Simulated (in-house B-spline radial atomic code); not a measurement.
**Pm⁵²⁺: excited configurations**

How much energy does it take to promote electrons of Pm⁵²⁺ to other shells? Each configuration is solved by itself and compared with the reference.

Method: Dirac-Hartree-Fock, average of configuration, Fermi nucleus, basis-set limit. Code: in-house B-spline radial atomic code version 1.

### 1 The atom as given

* element: promethium (Z = 61)
* charge: +52
* electrons: 9
* configuration: [He] 2s2 2p5
* Hamiltonian: Dirac-Coulomb
* nucleus: Fermi, rms radius 4.962 fm

The outer shells:

[He] 2s2 2p5
```
[He] core
2s [↑↓]
2p [↑↓][↑↓][↑ ]
```

The boxes draw the filling by Hund's rule, which heavy ions in jj coupling don't follow; these runs average over all states of the configuration.

Input settings:

```ini
Z = 61
electrons = 9.0
configuration = [He] 2s2 2p5
hamiltonian = dirac
method = hf
spin_polarised = False
nucleus = fermi
rms_radius = 4.961999461404065
mass_number = 145
atomic_mass = 144.912755748
speed_of_light = 137.035999084
```

The reference is known from an earlier run: -6868.131566 hartree in all. Up to eight levels, counted from the top:

```
orbital  occupation  energy (eV)  <r> (bohr)
  1s1/2           2     -49661.0     0.02314
  2s1/2           2     -11317.0     0.09600
  2p1/2     1.66667     -10997.2     0.08023
  2p3/2     3.33333     -10404.2     0.08627
```

### 2 [He] 2s2 2p4 4s1

Settings: those of step 1 with these lines changed.

```diff
@@ -2,3 +2,3 @@
 electrons = 9.0
-configuration = [He] 2s2 2p5
+configuration = [He] 2s2 2p4 4s1
 hamiltonian = dirac
```

Results of the run (chosen fields of its result record, rounded):

```text
{
  "status": "converged",
  "scf [iteration, energy, orbital gradient]": [
    [1, -6559.34774222, 6.31],
    [2, -6574.20547479, 0.154],
    [3, -6574.21363372, 0.0752],
    [4, -6574.21556595, 0.0366],
    [5, -6574.21616492, 0.000931],
    [6, -6574.21616536, 9.04e-07],
    [7, -6574.21616536, 1.86e-08]
  ],
  "energy [hartree]": {"total": -6574.21616536, "kinetic": 7260.89551972, "nuclear": -14211.5045939, "coulomb": 456.646235187, "exact_exchange": -80.25332632},
  "breit [hartree]": {"gaunt": 6.280702, "retardation": -0.4869551, "frequency_dependence": -0.0682898},
  "qed [hartree]": {"self_energy": 6.590894, "uehling": -1.032693, "wichmann_kroll": 0.03008512},
  "recoil [hartree]": 0.02046255,
  "total_with_corrections [hartree]": -6562.88195847,
  "orbitals [hartree, bohr; first row names the columns]": [
    ["name", "occ", "eps", "<r>"],
    ["1s1/2", 2.0, -1835.5351, 0.02312],
    ["2s1/2", 2.0, -421.86849, 0.095515],
    ["2p1/2", 1.3333, -411.56645, 0.079686],
    ["2p3/2", 2.6667, -389.50018, 0.085659],
    ["4s1/2", 1.0, -95.593563, 0.41533]
  ],
  "sum_r [bohr^k]": {"-1": 232.9842, "1": 0.9872738, "2": 0.2515009},
  "energy_minus_base [hartree]": 293.9154,
  "energy_minus_base_with_corrections [hartree]": 293.436627
}
```

Wall time 0.21 s (1 thread, shared host).

energy_minus_base is the energy less that of the reference run.

### 3 Configuration [He] 2s2 2p4 5f1

Settings: those of step 2 with these lines changed.

```diff
@@ -2,3 +2,3 @@
 electrons = 9.0
-configuration = [He] 2s2 2p4 4s1
+configuration = [He] 2s2 2p4 5f1
 hamiltonian = dirac
```

Results of the run:

```text
{
  "status": "converged",
  "scf [iteration, energy, orbital gradient]": [
    [1, -6520.11902753, 6.21],
    [2, -6535.09222423, 0.116],
    [3, -6535.0991139, 0.0567],
    [4, -6535.10075367, 0.0277],
    [5, -6535.10126551, 0.000709],
    [6, -6535.10126581, 3.68e-06],
    [7, -6535.10126581, 2.27e-08]
  ],
  "energy [hartree]": {"total": -6535.10126581, "kinetic": 7213.97115664, "nuclear": -14118.0711631, "coulomb": 448.885992351, "exact_exchange": -79.887251699},
  "breit [hartree]": {"gaunt": 6.233042, "retardation": -0.4805885, "frequency_dependence": -0.0687433},
  "qed [hartree]": {"self_energy": 6.546218, "uehling": -1.026302, "wichmann_kroll": 0.02990225},
  "recoil [hartree]": 0.02032458,
  "total_with_corrections [hartree]": -6523.84741237,
  "orbitals [hartree, bohr; first row names the columns]": [
    ["name", "occ", "eps", "<r>"],
    ["1s1/2", 2.0, -1836.6823, 0.023119],
    ["2s1/2", 2.0, -422.66391, 0.095501],
    ["2p1/2", 1.3333, -412.45809, 0.079656],
    ["2p3/2", 2.6667, -390.37036, 0.085626],
    ["5f5/2", 0.42857, -56.560624, 0.58849],
    ["5f7/2", 0.57143, -56.41664, 0.5905]
  ],
  "sum_r [bohr^k]": {"-1": 231.4524, "1": 1.16142, "2": 0.4516937},
  "energy_minus_base [hartree]": 333.0303,
  "energy_minus_base_with_corrections [hartree]": 332.471173
}
```

Wall time 0.32 s (1 thread, shared host).

### 4 Run with [He] 2s2 2p4 3d1

Settings: those of step 3 with these lines changed.

```diff
@@ -2,3 +2,3 @@
 electrons = 9.0
-configuration = [He] 2s2 2p4 5f1
+configuration = [He] 2s2 2p4 3d1
 hamiltonian = dirac
```

Results of the run:

```text
{
  "status": "converged",
  "scf [iteration, energy, orbital gradient]": [
    [1, -6623.54688528, 6.21],
    [2, -6638.27492355, 0.119],
    [3, -6638.28396941, 0.0576],
    [4, -6638.28609905, 0.028],
    [5, -6638.28675445, 0.000986],
    [6, -6638.28675502, 6.27e-06],
    [7, -6638.28675502, 3.76e-08]
  ],
  "energy [hartree]": {"total": -6638.28675502, "kinetic": 7318.84577054, "nuclear": -14355.2742533, "coulomb": 478.952827005, "exact_exchange": -80.8110992642},
  "breit [hartree]": {"gaunt": 6.295253, "retardation": -0.4953692, "frequency_dependence": -0.068706},
  "qed [hartree]": {"self_energy": 6.545398, "uehling": -1.026006, "wichmann_kroll": 0.0298937},
  "recoil [hartree]": 0.02039522,
  "total_with_corrections [hartree]": -6626.98589572,
  "orbitals [hartree, bohr; first row names the columns]": [
    ["name", "occ", "eps", "<r>"],
    ["1s1/2", 2.0, -1832.7742, 0.023119],
    ["2s1/2", 2.0, -419.16094, 0.095617],
    ["2p1/2", 1.3333, -408.84459, 0.079764],
    ["2p3/2", 2.6667, -386.80495, 0.085756],
    ["3d3/2", 0.4, -160.56072, 0.18958],
    ["3d5/2", 0.6, -159.07398, 0.19235]
  ],
  "sum_r [bohr^k]": {"-1": 235.341, "1": 0.7637509, "2": 0.09918961},
  "energy_minus_base [hartree]": 229.844811,
  "energy_minus_base_with_corrections [hartree]": 229.33269
}
```

Run time: 0.3 s. Hardware: 1 thread, shared host.

### 5 Run with [He] 2s1 2p5 6p1

Settings: those of step 4 with these lines changed.

```diff
@@ -2,3 +2,3 @@
 electrons = 9.0
-configuration = [He] 2s2 2p4 3d1
+configuration = [He] 2s1 2p5 6p1
 hamiltonian = dirac
```

Results of the run:

```text
{
  "status": "converged",
  "scf [iteration, energy, orbital gradient]": [
    [1, -6476.71537845, 8.41],
    [2, -6492.6925698, 0.234],
    [3, -6492.70218198, 0.114],
    [4, -6492.70445284, 0.0554],
    [5, -6492.70515435, 0.00155],
    [6, -6492.70515491, 2.31e-06],
    [7, -6492.70515491, 1.91e-08]
  ],
  "energy [hartree]": {"total": -6492.70515491, "kinetic": 7135.47412046, "nuclear": -13999.6440581, "coulomb": 448.822262895, "exact_exchange": -77.3574801235},
  "breit [hartree]": {"gaunt": 6.428754, "retardation": -0.5432427, "frequency_dependence": -0.09080452},
  "qed [hartree]": {"self_energy": 6.177546, "uehling": -0.9682003, "wichmann_kroll": 0.02824446},
  "recoil [hartree]": 0.01904859,
  "total_with_corrections [hartree]": -6481.65381003,
  "orbitals [hartree, bohr; first row names the columns]": [
    ["name", "occ", "eps", "<r>"],
    ["1s1/2", 2.0, -1835.7815, 0.023135],
    ["2s1/2", 1.0, -423.79827, 0.095516],
    ["2p1/2", 1.6667, -411.82441, 0.079757],
    ["2p3/2", 3.3333, -389.73434, 0.085756],
    ["6p1/2", 0.33333, -40.862768, 0.95322],
    ["6p3/2", 0.66667, -40.154622, 0.97043]
  ],
  "sum_r [bohr^k]": {"-1": 229.5105, "1": 1.525259, "2": 1.099395},
  "energy_minus_base [hartree]": 375.426411,
  "energy_minus_base_with_corrections [hartree]": 374.664776
}
```

Run time: 0.25 s. Hardware: 1 thread, shared host.

### 6 Configuration [He] 2s1 2p5 6f1

Settings: those of step 5 with these lines changed.

```diff
@@ -2,3 +2,3 @@
 electrons = 9.0
-configuration = [He] 2s1 2p5 6p1
+configuration = [He] 2s1 2p5 6f1
 hamiltonian = dirac
```

Results of the run:

```text
{
  "status": "converged",
  "scf [iteration, energy, orbital gradient]": [
    [1, -6475.51010684, 8.42],
    [2, -6491.51526288, 0.235],
    [3, -6491.5254624, 0.114],
    [4, -6491.52786786, 0.0554],
    [5, -6491.52860932, 0.00161],
    [6, -6491.52860995, 2.08e-06],
    [7, -6491.52860995, 1.49e-08]
  ],
  "energy [hartree]": {"total": -6491.52860995, "kinetic": 7133.26985071, "nuclear": -13996.6274662, "coulomb": 449.119539413, "exact_exchange": -77.2905338307},
  "breit [hartree]": {"gaunt": 6.411237, "retardation": -0.539813, "frequency_dependence": -0.09031592},
  "qed [hartree]": {"self_energy": 6.176482, "uehling": -0.9681825, "wichmann_kroll": 0.02824355},
  "recoil [hartree]": 0.01907672,
  "total_with_corrections [hartree]": -6480.49188197,
  "orbitals [hartree, bohr; first row names the columns]": [
    ["name", "occ", "eps", "<r>"],
    ["1s1/2", 2.0, -1835.8033, 0.023134],
    ["2s1/2", 1.0, -423.72219, 0.095508],
    ["2p1/2", 1.6667, -411.7623, 0.07975],
    ["2p3/2", 3.3333, -389.66587, 0.085749],
    ["6f5/2", 0.42857, -39.261688, 0.89811],
    ["6f7/2", 0.57143, -39.178394, 0.90041]
  ],
  "sum_r [bohr^k]": {"-1": 229.461, "1": 1.459951, "2": 0.9721589},
  "energy_minus_base [hartree]": 376.602956,
  "energy_minus_base_with_corrections [hartree]": 375.826704
}
```

Wall time 0.34 s (1 thread, shared host).

### 7 The excitation energies

| net move | configuration | energy above the reference (eV) | with Breit, QED, recoil (eV) | largest <r> (bohr) |
| --- | --- | --- | --- | --- |
| 2p → 3d | [He] 2s2 2p4 3d1 | 6254.40 | 6240.46 | 0.192 |
| 2p → 4s | [He] 2s2 2p4 4s1 | 7997.85 | 7984.82 | 0.415 |
| 2p → 5f | [He] 2s2 2p4 5f1 | 9062.22 | 9047.00 | 0.590 |
| 2s → 6p | [He] 2s1 2p5 6p1 | 10215.9 | 10195.1 | 0.970 |
| 2s → 6f | [He] 2s1 2p5 6f1 | 10247.9 | 10226.8 | 0.900 |

Quantum defects of the promoted electron, δ = n − ζ/√(−2ε) with ζ = 53 and ε its orbital energy in hartree:

| promotion | δ |
| --- | --- |
| 2p → 3d | 0.034 |
| 2p → 4s | 0.167 |
| 2p → 5f | 0.013 |
| 2s → 6p | 0.103 |
| 2s → 6f | 0.015 |

**Reading.** The energies run from 6254.40 eV (2p → 3d) to 10247.9 eV (2s → 6f). Of those tabulated, the defect is largest for 4s (0.17) and least for 5f (0.01); at this charge much of the defect is relativistic. Two partly filled shells share a symmetry and can mix in the average, which may lower the energy, for: 2s → 6p. These are averages over configurations, without correlation, not spectroscopic levels.
